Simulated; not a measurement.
# CaIr2: one candidate of a structure search, part 3 of 4

The task: take a trial cell of CaIr2 to zero force and stress.

DFT PBE, scalar-relativistic, plane waves, PAW. Earlier steps stand in the parts before.

**4. Another rough relaxation**

The end of the coarse run is made exact in the group found at a tolerance of 0.06 Å and reduced to its primitive cell.

File input.yaml:

```yaml
crystal:
  lattice:
    - [2.5139339315, -1.43442422, 0.0]
    - [2.5139339315, 1.43442422, 0.0]
    - [-0.1385027012, 0.0, 7.1406063601]
  atoms:
    - { symbol: Ca, position: [0.0, 0.0, 0.0] }
    - { symbol: Ir, position: [0.330157238, 0.330157238, 0.3485507112] }
    - { symbol: Ir, position: [0.669842762, 0.669842762, 0.6514492888] }
basis:
  ecutwfc: 420
kpoints:
  mp_grid: { grid: [8, 8, 4] }
hamiltonian:
  xc: pbe
scf:
  occupations: { method: gaussian, width: 0.1 }
  lower_state_search: "off"
output:
  forces: true
  stress: true
  eigenvalues: true
relax:
  adjacent_minimum: "off"
  f_tol: 0.04
  max_steps: 70
  cell: { stress_tol: 0.4 }
```

On the command line:

```
$ dft run input.yaml --threads 1 --pin off --max-ram 2560MiB --backend cpu --events-out ev --progress --plain --runs-dir out
```

The program printed, shortened:

```text
[...]
relax step   4: F+E_penalty+E_count = -25686.42573538 eV  Δ(F+E_penalty+E_count) = +3.065e-5 eV  max|allowed force component| = 1.219e-2 eV/Å  Δτ_max = 0.0000 Å  P = -0.019 GPa  Ω = 51.375 Å³  stress off target by 2.46e-1 GPa  SCF on the basis re-selected at this cell (its energy is not [...]
SCF converged after 8 iterations
Free energy (F): -25686.425735 eV
[...]
E sigma→0 (E₀):  -25686.421476 eV
[...]
  cell:  # Å, volume = 51.3752 Å³
    - [2.5076980972152154, -1.4367620154499432, 0.006840736297251547]
    - [2.5076980972152154, 1.4367620154499432, 0.006840736297251547]
    - [-0.11872863936738115, 0.0, 7.129250803581123]
  atoms:
    - { symbol: Ca, position: [0.0, 0.0, 0.0] }
    - { symbol: Ir, position: [0.3305527212983656, 0.3305527212983656, 0.348014876912002] }
    - { symbol: Ir, position: [0.6694472787016345, 0.6694472787016345, 0.6519851230879979] }
```

Run time: 20 s. Hardware: 1 thread of Arm Neoverse V2, shared host; peak memory 0.38 GiB.

**5. Spin check on a coarse mesh**

File input.yaml:

```yaml
crystal:
  lattice:
    - [2.5077074276, -1.4367620154, 0.0]
    - [2.5077074276, 1.4367620154, 0.0]
    - [-0.0992804246, 0.0, 7.1295481559]
  atoms:
    - { symbol: Ca, position: [0.0, 0.0, 0.0] }
    - { symbol: Ir, position: [0.3305527213, 0.3305527213, 0.3480148769], spin: 1.0 }
    - { symbol: Ir, position: [0.6694472787, 0.6694472787, 0.6519851231], spin: 1.0 }
basis:
  ecutwfc: 420
kpoints:
  mp_grid: { grid: [8, 8, 4] }
hamiltonian:
  xc: pbe
scf:
  occupations: { method: gaussian, width: 0.1 }
  lower_state_search: "off"
output:
  forces: true
  stress: true
  eigenvalues: true
  populations: true
magnetization:
  spin_polarized: true
```

On the command line:

```
$ dft run input.yaml --threads 1 --pin off --max-ram 2560MiB --backend cpu --events-out ev --progress --plain --runs-dir out
```

The program printed, shortened:

```text
[...]
SCF converged after 15 iterations
Magnetization: -0.0000 μB (22.0000 up, 22.0000 down)
Absolute magnetization: 0.0000 μB (∫|ρ↑−ρ↓|, with the PAW one-centre terms)
Spin contamination: 0.0000 ħ² per cell (⟨S²⟩ above its minimum at these occupations)
[...]
--- Stress (GPa, compression-positive) ---
       -0.103904       0.000000       0.188241
        0.000000       0.043338      -0.000000
        0.188241      -0.000000       0.002243
  P = ⅓ Tr σ = -0.0194 GPa (-0.194 kbar)
--- Band table (eV; the first three rows and the last of 156) ---
[...]
--- Löwdin populations: 3 sites ---
  site symbol       q [e]    m [muB]
     0     Ca      8.7806    -0.0000
     1     Ir     17.1228     0.0000
     2     Ir     17.1228     0.0000
  spilling = 0.022130 (of n_electrons = 44.000000)
```

It took 21 s on 1 thread of Arm Neoverse V2, shared host; peak memory 0.42 GiB.

Per atom:

```
atom  Löwdin electrons
 Ca1              8.78
 Ir2             17.12
 Ir3             17.12
```

The Löwdin counts miss 0.97 of the 44 electrons, which the atomic orbitals do not span, so they are no charges.

The same cell is solved with trial moments on Ir. The largest site moment that stays is 0.00 μB and the cell's total 0.00 μB. The workflow keeps spin only above 0.25 μB on a site, so the next run goes without spin.

[end of part 3 of 4]
